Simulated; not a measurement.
**KPO4: one candidate structure**

Where does KPO4 go from the start given, structure listed in a database for this formula (I-42d, No. 122)?

Method: DFT PBE, scalar-relativistic, plane waves, PAW.

1 further run of the same task is left out (set aside as unsound or not needed).

## (1) The starting structure

The structure is tetragonal, space group I-42d (No. 122). The conventional cell has a = 7.776 Å, b = 7.776 Å, c = 7.159 Å, α = 90.00°, β = 90.00°, γ = 90.00°. K (site symmetry -4) has 8 O at 2.78 to 2.97 Å in its first shell of neighbours. P (site symmetry -4) has 4 O at 1.54 Å in its first shell of neighbours. O (site symmetry 1) is surrounded by 1 P at 1.54 Å.

As a file:

```cif
data_structure
_symmetry_space_group_name_H-M 'P 1'
_symmetry_Int_Tables_number 1
_cell_length_a 6.5608
_cell_length_b 6.5608
_cell_length_c 6.5608
_cell_angle_alpha 107.316
_cell_angle_beta 107.316
_cell_angle_gamma 113.874
_cell_volume 216.43
loop_
_atom_site_label
_atom_site_type_symbol
_atom_site_fract_x
_atom_site_fract_y
_atom_site_fract_z
_atom_site_occupancy
K1 K 0.25000 0.75000 0.50000 1
K2 K 0.50000 0.50000 0.00000 1
P1 P 0.75000 0.25000 0.50000 1
P2 P 0.00000 0.00000 0.00000 1
O1 O 0.63625 0.96443 0.34807 1
O2 O 0.11375 0.96182 0.82818 1
O3 O 0.61636 0.28818 0.65193 1
O4 O 0.13364 0.28557 0.17182 1
O5 O 0.71182 0.36375 0.32818 1
O6 O 0.03818 0.86636 0.15193 1
O7 O 0.03557 0.38364 0.67182 1
O8 O 0.71443 0.88625 0.84807 1
```

## (2) A first look at the start

Input file input.yaml:

```yaml
crystal:
  lattice:
    - [-3.887992, 3.887992, 3.57934]
    - [3.887992, -3.887992, 3.57934]
    - [3.887992, 3.887992, -3.57934]
  atoms:
    - { symbol: K, position: [0.25, 0.75, 0.5] }
    - { symbol: K, position: [0.5, 0.5, 0.0] }
    - { symbol: P, position: [0.75, 0.25, 0.5] }
    - { symbol: P, position: [0.0, 0.0, 0.0] }
    - { symbol: O, position: [0.636248, 0.964432, 0.348068] }
    - { symbol: O, position: [0.113752, 0.96182, 0.828184] }
    - { symbol: O, position: [0.616364, 0.28818, 0.651932] }
    - { symbol: O, position: [0.133636, 0.285568, 0.171816] }
    - { symbol: O, position: [0.71182, 0.363752, 0.328184] }
    - { symbol: O, position: [0.03818, 0.866364, 0.151932] }
    - { symbol: O, position: [0.035568, 0.383636, 0.671816] }
    - { symbol: O, position: [0.714432, 0.886248, 0.848068] }
basis:
  ecutwfc: 420
kpoints:
  mp_grid: { grid: [4, 4, 4] }
hamiltonian:
  xc: pbe
scf:
  occupations: { method: gaussian, width: 0.1 }
  lower_state_search: "off"
output:
  forces: true
  stress: true
  eigenvalues: true
```

The run is started by

```console
> dft run input.yaml --threads 1 --pin off --max-ram 2560MiB --backend cpu --events-out ev --progress --plain --runs-dir out
```

Standard output, cut to the lines that bear on the results:

```text
Warning: RAYON_NUM_THREADS=1 ignored (pool sized by the plan → 1); use --threads N
[...]
Pseudopotentials: kind: paw
Pseudopotential: K, paw, valence charge 9, recommended cutoff 420 eV (normal), K.paw
Pseudopotential: P, paw, valence charge 5, recommended cutoff 420 eV (normal), P.paw
Pseudopotential: O, paw, valence charge 6, recommended cutoff 420 eV (normal), O.paw
Functional definition: PBE
[...]
Crystal: 12 atoms, lattice volume = 216.428 Å³
Basis set: ecut = 420 eV, 4231 PW (Γ), exchange–correlation on 90×90×90 points (8 copies of the dense FFT grid, shifted against one another)
Bands: 50, of which v1, the nominal top of the filled ones, is band 38 counted from 1 (37 counted from 0)
Symmetry: 8 space group operations
Space group: I-42d (ITA 122), of the structure as read, at distance tolerance 6.0e-5 Å
k-points: 13 of 64 (time reversal used)
[...]
SCF iter   1: F=—  HF=-9124.638758 eV  |F-HF|=—  |Δ(HF+E_count)|=         —  Δρ=4.12e-3  dr2=2.07e-2  ethr=1.77e-3  ⟨swp⟩=8.4  Hψ=3393  notcnv=0  defer=44
[...]
SCF iter   8: F=-9124.636368 eV  HF=-9124.636368 eV  |F-HF|=1.98e-8  |Δ(HF+E_count)|=   1.06e-7  Δρ=6.40e-6  dr2=7.42e-8  ethr=1.32e-10  ⟨swp⟩=18.2  Hψ=4353  notcnv=0
[...]
SCF converged after 8 iterations
Free energy (F): -9124.636368 eV
[...]
E sigma→0 (E₀):  -9124.541189 eV
Entropy (-TS):   -0.190358 eV (-15.863 meV/atom)
Fermi energy:    0.301958 eV
[...]
--- Forces (eV/Å), atoms counted from 1 ---
  atom   1  K      0.00000000    -0.00000000     0.00000000
  atom   2  K      0.00000000     0.00000000     0.00000000
  atom   3  P      0.00000000     0.00000000     0.00000000
  atom   4  P      0.00000000     0.00000000     0.00000000
  atom   5  O     -0.06488788    -0.03067149    -0.16396479
  atom   6  O     -0.06488788     0.03067149     0.16396479
  atom   7  O      0.06488788     0.03067149    -0.16396479
  atom   8  O      0.06488788    -0.03067149     0.16396479
[...]
--- Stress (GPa, compression-positive) ---
        0.204767      -0.000000       0.000000
       -0.000000       0.204767      -0.000000
       -0.000000      -0.000000       0.834166
  P = ⅓ Tr σ = 0.4146 GPa (4.146 kbar)
--- Band table (eV; the first three rows and the last of 13) ---
[...]
```

Wall time 15 s (1 thread of Arm Neoverse V1, shared host); peak memory 0.42 GiB.

The probe gives pressure 0.4 GPa, largest force 0.18 eV/Å, gap on this mesh none (metal). The gap decides the next run's mesh: 8×8×8 points.

## (3) Full relaxation

Input file input.yaml:

```yaml
crystal:
  lattice:
    - [-3.887992, 3.887992, 3.57934]
    - [3.887992, -3.887992, 3.57934]
    - [3.887992, 3.887992, -3.57934]
  atoms:
    - { symbol: K, position: [0.25, 0.75, 0.5] }
    - { symbol: K, position: [0.5, 0.5, 0.0] }
    - { symbol: P, position: [0.75, 0.25, 0.5] }
    - { symbol: P, position: [0.0, 0.0, 0.0] }
    - { symbol: O, position: [0.636248, 0.964432, 0.348068], spin: 0.41 }
    - { symbol: O, position: [0.113752, 0.96182, 0.828184], spin: 0.41 }
    - { symbol: O, position: [0.616364, 0.28818, 0.651932], spin: 0.41 }
    - { symbol: O, position: [0.133636, 0.285568, 0.171816], spin: 0.41 }
    - { symbol: O, position: [0.71182, 0.363752, 0.328184], spin: 0.41 }
    - { symbol: O, position: [0.03818, 0.866364, 0.151932], spin: 0.41 }
    - { symbol: O, position: [0.035568, 0.383636, 0.671816], spin: 0.41 }
    - { symbol: O, position: [0.714432, 0.886248, 0.848068], spin: 0.41 }
basis:
  ecutwfc: 420
kpoints:
  mp_grid: { grid: [8, 8, 8] }
hamiltonian:
  xc: pbe
scf:
  occupations: { method: gaussian, width: 0.1 }
output:
  forces: true
  stress: true
  eigenvalues: true
  populations: true
magnetization:
  spin_polarized: true
relax:
  adjacent_minimum: "off"
  f_tol: 0.01
  max_steps: 80
  cell: { stress_tol: 0.05 }
```

The run is started by

```console
> dft run input.yaml --threads 1 --pin off --max-ram 2560MiB --backend cpu --events-out ev --progress --plain --runs-dir out
```

Standard output:

```text
Warning: RAYON_NUM_THREADS=1 ignored (pool sized by the plan → 1); use --threads N
Engine: dft, aarch64-unknown-linux-gnu
[... 5 set-up lines as earlier in the session ...]
  parameter kappa = 0.804
  parameter beta = 0.06672455060314922
  exchange = pbe_x(kappa = kappa, mu = beta*pi^2/3)
  correlation = pbe_c(beta = beta)
Crystal: 12 atoms, lattice volume = 216.428 Å³
Basis set: ecut = 420 eV, 4231 PW (Γ), exchange–correlation on 90×90×90 points (8 copies of the dense FFT grid, shifted against one another)
Bands: 52, of which v1, the nominal top of the filled ones, is band 38 counted from 1 (37 counted from 0)
[... 2 set-up lines as earlier in the session ...]
Magnetic group: BNS 122.333 (UNI 993), of the structure as read, at distance tolerance 6.0e-5 Å
k-points: 59 of 512 (time reversal used)
Non-local potential: K, projectors of the file, l = 0: 3, l = 1: 2, l = 2: 2
Non-local potential: P, projectors of the file, l = 0: 2, l = 1: 2, l = 2: 2
Non-local potential: O, projectors of the file, l = 0: 2, l = 1: 2, l = 2: 1
PAW form: soft (Blöchl's): semilocal exchange-correlation on the pseudo side does not see the compensation charge
PAW one-centre angular grid: K, 110 points (default); XC on 64 Gauss nodes
PAW one-centre angular grid: P, 110 points (default); XC on 64 Gauss nodes
PAW one-centre angular grid: O, 110 points (default); XC on 64 Gauss nodes
Initial density: superposition of atomic densities (chi_scale 0.1, normalization cell, long waves kept (reshape's long-wave potential 0.05 eV rms))
Starting moments: Σ|m| = 3.28 μB on 8 of 12 sites
Initial wavefunctions: pseudopotential atomic-orbital guess
Functional: x = pbe(κ = 0.804, μ = 0.2195149727645171), c = pbe(β = 0.06672455060314922)
SCF iter   1: F=—  HF=-9129.865061 eV  |F-HF|=—  |Δ(HF+E_count)|=         —  Δρ=3.63e-2 (↑3.46e-2 ↓3.63e-2)  dr2=1.18e1  dr2_m=5.18e-1  M=4.000 μB ∫|m|=4.130 μB  β_m=1.00  ethr=3.10e-3  ⟨swp⟩=15.5  Hψ=41959  notcnv=0  defer=4
preconditioner: auto → Kerker (q_TF=auto, 2.292 Å⁻¹)  [metal: Δε(μ)=0.010 eV  Ē_g=14.626 eV  σ=0.100 eV  W_gap=0.06  n_scr=46 (ndim 8)  ℏωp=21.4 eV  f_vac=0.080  D(μ)=10.74/eV (n_scr^D=86)]
spin=Collinear: Kerker preconditioning applied to the charge; magnetization (m = ρ↑ − ρ↓) channel mixes plain (no charge-response kernel on spin).
SCF iter   2: F=—  HF=-9128.298653 eV  |F-HF|=—  |Δ(HF+E_count)|=    1.57e0  Δρ=2.30e-2 (↑2.26e-2 ↓2.30e-2)  dr2=7.08e0  dr2_m=1.34e-2  M=4.000 μB ∫|m|=4.250 μB  β_m=1.00  ethr=3.10e-3  ⟨swp⟩=3.8  Hψ=12320  notcnv=0  defer=670
SCF iter   3: F=—  HF=-9126.066230 eV  |F-HF|=—  |Δ(HF+E_count)|=    2.23e0  Δρ=9.49e-3 (↑9.29e-3 ↓9.49e-3)  dr2=1.64e0  dr2_m=5.59e-4  M=4.000 μB ∫|m|=4.292 μB  β_m=1.00  ethr=3.10e-3  ⟨swp⟩=5.8  Hψ=16613  notcnv=0  defer=680
SCF iter   4: F=—  HF=-9125.577493 eV  |F-HF|=—  |Δ(HF+E_count)|=   4.89e-1  Δρ=6.02e-3 (↑6.02e-3 ↓5.82e-3)  dr2=5.58e-1  dr2_m=5.16e-4  M=4.000 μB ∫|m|=4.307 μB  β_m=1.00  ethr=2.16e-3  ⟨swp⟩=6.0  Hψ=12643  notcnv=0  defer=709
SCF iter   5: F=—  HF=-9125.460593 eV  |F-HF|=—  |Δ(HF+E_count)|=   1.17e-1  Δρ=5.43e-3 (↑5.43e-3 ↓5.04e-3)  dr2=2.48e-1  dr2_m=3.63e-4  M=4.000 μB ∫|m|=4.313 μB  β_m=1.00  ethr=7.35e-4  ⟨swp⟩=5.2  Hψ=8502  notcnv=0  defer=695
SCF iter   6: F=—  HF=-9125.430522 eV  |F-HF|=—  |Δ(HF+E_count)|=   3.01e-2  Δρ=2.32e-3 (↑2.30e-3 ↓2.32e-3)  dr2=3.07e-2  dr2_m=2.76e-5  M=4.000 μB ∫|m|=4.318 μB  β_m=1.00  ethr=3.26e-4  ⟨swp⟩=5.3  Hψ=12249  notcnv=0  defer=697
SCF iter   7: F=—  HF=-9125.438146 eV  |F-HF|=—  |Δ(HF+E_count)|=   7.62e-3  Δρ=1.46e-3 (↑1.44e-3 ↓1.46e-3)  dr2=1.48e-2  dr2_m=4.18e-6  M=4.000 μB ∫|m|=4.320 μB  β_m=0.30  ethr=4.04e-5  ⟨swp⟩=2.1  Hψ=6887  notcnv=0  defer=693
Mixer restart at iter 7: flushing history
spin-set hold released at iteration 7 (site moments contracting): the magnetisation degrees of freedom join the quasi-Newton model from the next iteration; the mixer history was flushed
SCF iter   8: F=—  HF=-9125.442148 eV  |F-HF|=—  |Δ(HF+E_count)|=   4.00e-3  Δρ=1.11e-3 (↑1.09e-3 ↓1.11e-3)  dr2=1.02e-2  dr2_m=8.66e-6  M=4.000 μB ∫|m|=4.322 μB  β_m=0.65  ethr=1.95e-5  ⟨swp⟩=1.6  Hψ=5850  notcnv=0  defer=691
SCF iter   9: F=—  HF=-9125.449878 eV  |F-HF|=—  |Δ(HF+E_count)|=   7.73e-3  Δρ=2.47e-4 (↑2.46e-4 ↓2.47e-4)  dr2=1.66e-3  dr2_m=4.25e-6  M=4.000 μB ∫|m|=4.327 μB  β_m=0.82  ethr=1.34e-5  ⟨swp⟩=2.0  Hψ=9312  notcnv=0  defer=691
SCF iter  10: F=—  HF=-9125.450579 eV  |F-HF|=—  |Δ(HF+E_count)|=   7.01e-4  Δρ=1.10e-4 (↑8.80e-5 ↓1.10e-4)  dr2=2.83e-4  dr2_m=1.71e-6  M=4.000 μB ∫|m|=4.328 μB  β_m=0.91  ethr=2.19e-6  ⟨swp⟩=2.8  Hψ=9935  notcnv=0  defer=691
SCF iter  11: F=—  HF=-9125.450509 eV  |F-HF|=—  |Δ(HF+E_count)|=   6.98e-5  Δρ=6.01e-5 (↑6.01e-5 ↓5.09e-5)  dr2=5.37e-5  dr2_m=5.11e-7  M=4.000 μB ∫|m|=4.327 μB  β_m=0.96  ethr=3.72e-7  ⟨swp⟩=2.3  Hψ=8421  notcnv=0  defer=691
SCF iter  12: F=—  HF=-9125.450411 eV  |F-HF|=—  |Δ(HF+E_count)|=   9.84e-5  Δρ=4.76e-5 (↑4.76e-5 ↓4.18e-5)  dr2=1.52e-5  dr2_m=3.75e-8  M=4.000 μB ∫|m|=4.327 μB  β_m=0.86  ethr=7.07e-8  ⟨swp⟩=2.5  Hψ=11026  notcnv=0  defer=691
SCF iter  13: F=—  HF=-9125.450407 eV  |F-HF|=—  |Δ(HF+E_count)|=   3.55e-6  Δρ=1.07e-5 (↑8.69e-6 ↓1.07e-5)  dr2=8.73e-7  dr2_m=1.70e-8  M=4.000 μB ∫|m|=4.327 μB  β_m=0.93  ethr=2.00e-8  ⟨swp⟩=2.8  Hψ=11440  notcnv=0  defer=691
iter 14 did not close the SCF: its close was put off until two iterations running show no level that it waits for move by more than its bar (scf_convergence_deferred on its scf_iter line)
SCF iter  14: F=-9125.450408 eV  HF=-9125.450408 eV  |F-HF|=5.69e-8  |Δ(HF+E_count)|=   1.05e-6  Δρ=2.05e-6 (↑2.05e-6 ↓2.04e-6)  dr2=3.34e-8  dr2_m=1.14e-9  M=4.000 μB ∫|m|=4.327 μB  β_m=0.96  ethr=1.32e-10  ⟨swp⟩=24.6  Hψ=49014  notcnv=0
iter 15 did not close the SCF: its close was put off until two iterations running show no level that it waits for move by more than its bar (scf_convergence_deferred on its scf_iter line)
SCF iter  15: F=-9125.450408 eV  HF=-9125.450408 eV  |F-HF|=3.16e-9  |Δ(HF+E_count)|=   5.99e-8  Δρ=3.75e-7 (↑3.68e-7 ↓3.75e-7)  dr2=1.31e-9  dr2_m=3.66e-11  M=4.000 μB ∫|m|=4.327 μB  β_m=0.98  ethr=4.39e-11  ⟨swp⟩=1.9  Hψ=16275  notcnv=0
SCF iter  16: F=-9125.450408 eV  HF=-9125.450408 eV  |F-HF|=2.22e-10  |Δ(HF+E_count)|=   3.26e-9  Δρ=8.17e-8 (↑8.06e-8 ↓8.17e-8)  dr2=1.05e-10  dr2_m=3.23e-13  M=4.000 μB ∫|m|=4.327 μB  ethr=1.73e-12  ⟨swp⟩=1.5  Hψ=16856  notcnv=0
SCF 1 converged in 16 iterations: F = -9125.450408 eV  dr2 = 1.05e-10
relax step   1: F+E_penalty+E_count = -9125.45040836 eV  Δ(F+E_penalty+E_count) = +0.000e0 eV  max|allowed force component| = 8.880e-2 eV/Å  Δτ_max = 0.0000 Å  P = +0.533 GPa  Ω = 216.428 Å³  (16 SCF iters, dr2 threshold 1.00e-7 eV, accepted)
[... from here on, the SCF cycles and remarks between the steps are left out ...]
relax step   2: F+E_penalty+E_count = -9125.44904369 eV  Δ(F+E_penalty+E_count) = +1.365e-3 eV  max|allowed force component| = 4.578e-2 eV/Å  Δτ_max = 0.0371 Å  P = +0.072 GPa  Ω = 219.529 Å³  energy of the carried Pulay correction = -8.525e-3 eV  (7 SCF iters, dr2 threshold 7.85e-7 eV, accepted)
relax step   3: F+E_penalty+E_count = -9125.45221906 eV  Δ(F+E_penalty+E_count) = -3.175e-3 eV  max|allowed force component| = 4.863e-2 eV/Å  Δτ_max = 0.0474 Å  P = -0.191 GPa  Ω = 219.134 Å³  energy of the carried Pulay correction = -7.446e-3 eV  (8 SCF iters, dr2 threshold 1.31e-7 eV, accepted)
relax step   4: F+E_penalty+E_count = -9125.45348620 eV  Δ(F+E_penalty+E_count) = -1.267e-3 eV  max|allowed force component| = 1.305e-2 eV/Å  Δτ_max = 0.0080 Å  P = +0.049 GPa  Ω = 218.805 Å³  energy of the carried Pulay correction = -6.545e-3 eV  (7 SCF iters, dr2 threshold 1.48e-7 eV, accepted)
relax step   5: F+E_penalty+E_count = -9125.45348551 eV  Δ(F+E_penalty+E_count) = +6.832e-7 eV  max|allowed force component| = 2.488e-4 eV/Å  Δτ_max = 0.0009 Å  P = -0.000 GPa  Ω = 218.815 Å³  energy of the carried Pulay correction = -6.572e-3 eV  (5 SCF iters, dr2 threshold 1.06e-8 eV, accepted)
relax step   6: F+E_penalty+E_count = -9125.46042608 eV  Δ(F+E_penalty+E_count) = -6.941e-3 eV  max|allowed force component| = 8.529e-5 eV/Å  Δτ_max = 0.0000 Å  P = +0.058 GPa  Ω = 218.815 Å³  stress off target by 5.98e-2 GPa  SCF on the basis re-selected at this cell (its energy is not comparable with the rows above)  (6 SCF iters)
relax step   7: F+E_penalty+E_count = -9125.45910488 eV  Δ(F+E_penalty+E_count) = +1.321e-3 eV  max|allowed force component| = 2.844e-4 eV/Å  Δτ_max = 0.0012 Å  P = +0.010 GPa  Ω = 219.338 Å³  energy of the carried Pulay correction = -1.434e-3 eV  (6 SCF iters, dr2 threshold 8.93e-9 eV, accepted)
relax step   8: F+E_penalty+E_count = -9125.46048876 eV  Δ(F+E_penalty+E_count) = -1.384e-3 eV  max|allowed force component| = 2.461e-4 eV/Å  Δτ_max = 0.0000 Å  P = +0.015 GPa  Ω = 219.338 Å³  stress off target by 1.65e-2 GPa  SCF on the basis re-selected at this cell (its energy is not comparable with the rows above)  (5 SCF iters)
basis re-selected at this cell: Δ(F+E_penalty+E_count) = -1.384e-3 eV, ΔP = +0.006 GPa vs the last step (what re-selecting the basis moved, of the pressure what is left beyond the Pulay correction that the steps carried, after the strain that the cell walked since its last selection, with what the two solves' SCF thresholds leave and, on support functions, any second-order correction that the steps lacked; it is no measure of the basis error at this ecutwfc). This SCF's stress stands 1.65e-2 GPa from its target on what of the cell is left free (relax.cell.stress_tol is 5.00e-2 GPa) and its largest allowed force component is 2.46e-4 eV/Å (relax.f_tol is 1.00e-2 eV/Å): within both
SCF converged after 5 iterations
Magnetization: 4.0000 μB (40.0000 up, 36.0000 down)
Absolute magnetization: 4.3302 μB (∫|ρ↑−ρ↓|, with the PAW one-centre terms)
Spin contamination: 0.0159 ħ² per cell (⟨S²⟩ above its minimum at these occupations)
Per-site moments (μB) at R_I (Å): [(-0.0013665882385936663, 1.154166247280662), (-0.0013665882385936385, 1.1541662472806624), (-0.01780965902533949, 0.6367325935991709), (-0.017809659025339635, 0.6367325935991711), (0.37157853000796826, 0.6367325935991711), (0.37157853000796837, 0.6367325935991716), (0.37157853000796803, 0.6367325935991709), (0.37157853000796814, 0.6367325935991711), (0.37157853000796787, 0.636732593599171), (0.3715785300079682, 0.6367325935991711), (0.371578530007968, 0.6367325935991711), (0.37157853000796864, 0.6367325935991716)]
Free energy (F): -9125.460489 eV
Harris-Foulkes:  -9125.460489 eV  (|F-HF|=2.62e-10)
Internal energy: -9125.404035 eV  (E = F + TS)
E sigma→0 (E₀):  -9125.432262 eV
Entropy (-TS):   -0.056454 eV (-4.705 meV/atom)
Fermi energy:    0.646015 eV
--- Per-component energies (eV) ---
  E_band       = -604.442618
  E_kinetic    = 2060.709368
  E_local      = -5397.369543  (includes V_loc(G=0)·N_el)
  E_nonlocal   = 472.948859
  E_hartree    = 1908.936682
  E_xc         = -982.644415
  E_vxc        = -1202.281259  (∫ρ·V_xc dr)
  E_paw        = -3964.851020  (= ΣΔE_a)
  E_vpaw       = -356.342446  (= ΣTr[D̂ρ^β])
  E_aug_tail   = 0.019122  (compensation charges beyond the density's cutoff)
  E_ewald      = -3223.153088
  E_smearing   = -0.056454  (= −TS)
  E_closure    = -0.000000  (closes the sum)
  Σ components = -9125.460489   (vs F -9125.460489, Δ=0.00e0)
--- Forces (eV/Å), atoms counted from 1 ---
  atom   1  K      0.00000000    -0.00000000     0.00000000
  atom   2  K      0.00000000     0.00000000     0.00000000
  atom   3  P     -0.00000000    -0.00000000     0.00000000
  atom   4  P      0.00000000     0.00000000     0.00000000
  atom   5  O      0.00024610    -0.00002321     0.00012022
  atom   6  O      0.00024610     0.00002321    -0.00012022
  atom   7  O     -0.00024610     0.00002321     0.00012022
  atom   8  O     -0.00024610    -0.00002321    -0.00012022
  atom   9  O      0.00002321     0.00024610    -0.00012022
  atom  10  O      0.00002321    -0.00024610     0.00012022
  atom  11  O     -0.00002321    -0.00024610    -0.00012022
  atom  12  O     -0.00002321     0.00024610     0.00012022
  max |Σ_I F_I| component: 8.67e-19 eV/Å
--- Stress (GPa, compression-positive) ---
        0.016452       0.000000       0.000000
        0.000000       0.016452      -0.000000
        0.000000      -0.000000       0.013468
  P = ⅓ Tr σ = 0.0155 GPa (0.155 kbar)
--- Band table (eV; the first three rows and the last of 118) ---
  k-point 0 ↑: bands = ["-26.4538", "-26.4420", "-19.7898", "-19.6869", "-17.3386", "-17.3041", "-17.3041", "-17.2877", "-17.2877", "-17.2511", "-9.9907", "-9.9907", "-9.9845", "-9.9354", "-9.9354", "-9.9127", "-6.3091", "-6.1060", "-4.0801", "-4.0621", "-4.0621", "-3.8966", "-3.8966", "-3.7931", "-2.4947", "-2.2600", "-1.8704", "-1.8227", "-1.8227", "-1.8020", "-1.7239", "-1.3222", "-1.3222", "-1.2645", "-0.4531", "-0.3831", "-0.3831", "-0.2959", "-0.1352", "-0.1352", "6.3804", "9.1494", "9.4285", "9.4285", "10.3106", "10.4852", "10.4852", "10.5734", "10.6459", "10.7070", "10.8217", "10.8217"]
[... 3 lines left out ...]
--- Relaxed structure (6 steps of the walk, 6 accepted, 2 SCFs on fresh bases) ---
  F+E_penalty+E_count = -9125.46048876 eV   max|allowed force component| = 2.461e-4 eV/Å   (the final SCF, on the basis selected at the relaxed cell)
  cell:  # Å, volume = 219.3376 Å³
    - [-3.9107366287452923, 3.9107366287452923, 3.585386469454659]
    - [3.9107366287452923, -3.9107366287452923, 3.585386469454659]
    - [3.9107366287452923, 3.9107366287452923, -3.585386469454659]
  atoms:
    - { symbol: K, position: [0.25000000000000006, 0.75, 0.5] }
    - { symbol: K, position: [0.5, 0.5, 1.5453444963854238e-19] }
    - { symbol: P, position: [0.75, 0.25000000000000006, 0.5] }
    - { symbol: P, position: [5.809565775884216e-21, 1.487248838626572e-19, 1.545344496385414e-19] }
    - { symbol: O, position: [0.6263533364692563, 0.9648013655252319, 0.33846836428195176] }
    - { symbol: O, position: [0.12364666353074365, 0.9621150278126952, 0.8384480290559754] }
    - { symbol: O, position: [0.6263330012432802, 0.28788497218730463, 0.6615316357180482] }
    - { symbol: O, position: [0.12366699875671987, 0.28519863447476806, 0.1615519709440244] }
    - { symbol: O, position: [0.7121150278126955, 0.3736466635307438, 0.3384480290559756] }
    - { symbol: O, position: [0.037884972187304466, 0.8763330012432801, 0.16153163571804818] }
    - { symbol: O, position: [0.03519863447476812, 0.3736669987567198, 0.6615519709440243] }
    - { symbol: O, position: [0.7148013655252317, 0.8763533364692562, 0.8384683642819517] }
--- Löwdin populations: 12 sites ---
  site symbol       q [e]    m [muB]
     0      K      8.1777    -0.0074
     1      K      8.1777    -0.0074
     2      P      2.8052    -0.0841
     3      P      2.8052    -0.0841
     4      O      6.6371     0.5299
     5      O      6.6371     0.5299
     6      O      6.6371     0.5299
     7      O      6.6371     0.5299
     8      O      6.6371     0.5299
     9      O      6.6371     0.5299
    10      O      6.6371     0.5299
    11      O      6.6371     0.5299
  spilling = 0.012334 (of n_electrons = 76.000000)
```

Run time: 26 min. Hardware: 1 thread of Arm Neoverse V1, shared host; peak memory 1.1 GiB.

Step by step:

| step | energy from step 1 (eV/cell) | largest force component (eV/Å) | pressure (GPa) | volume (Å³) |
| --- | --- | --- | --- | --- |
| 1 | 0.0000 | 0.0888 | 0.53 | 216.43 |
| 2 | 0.0014 | 0.0458 | 0.07 | 219.53 |
| 3 | -0.0018 | 0.0486 | -0.19 | 219.13 |
| 4 | -0.0031 | 0.0131 | 0.05 | 218.80 |
| 5 | -0.0031 | 0.0002 | 0.00 | 218.81 |
| 6 | -0.0100 | 0.0001 | 0.06 | 218.81 |
| 7 | -0.0087 | 0.0003 | 0.01 | 219.34 |
| 8 | -0.0101 | 0.0002 | 0.02 | 219.34 |

Step 1 is the start. Steps 6, 8 each repeat the geometry before them on a plane-wave basis chosen anew, so the energy can jump there without any move.

Lengths and angles in the start's conventional setting:

|  | before | after | change |
| --- | --- | --- | --- |
| a (Å) | 7.776 | 7.821 | +0.6 % |
| b (Å) | 7.776 | 7.821 | +0.6 % |
| c (Å) | 7.159 | 7.171 | +0.2 % |
| volume (Å³/atom) | 18.04 | 18.28 | +1.3 % |
| shortest distance (Å) | 1.541 | 1.544 | +0.2 % |
| space group (0.01 Å) | I-42d | I4_1/amd | changed |

Site by site:

| atom | moment in the atom's sphere (μB) | Löwdin electrons |
| --- | --- | --- |
| K1 | 0.00 | 8.18 |
| K2 | 0.00 | 8.18 |
| P3 | -0.02 | 2.81 |
| P4 | -0.02 | 2.81 |
| O5 | 0.37 | 6.64 |
| O6 | 0.37 | 6.64 |
| O7 | 0.37 | 6.64 |
| O8 | 0.37 | 6.64 |
| O9 | 0.37 | 6.64 |
| O10 | 0.37 | 6.64 |
| O11 | 0.37 | 6.64 |
| O12 | 0.37 | 6.64 |

The Löwdin counts miss 0.94 of the 76 electrons, which the atomic orbitals do not span, so they are no charges.

(Part 1 of 2 ends here.)
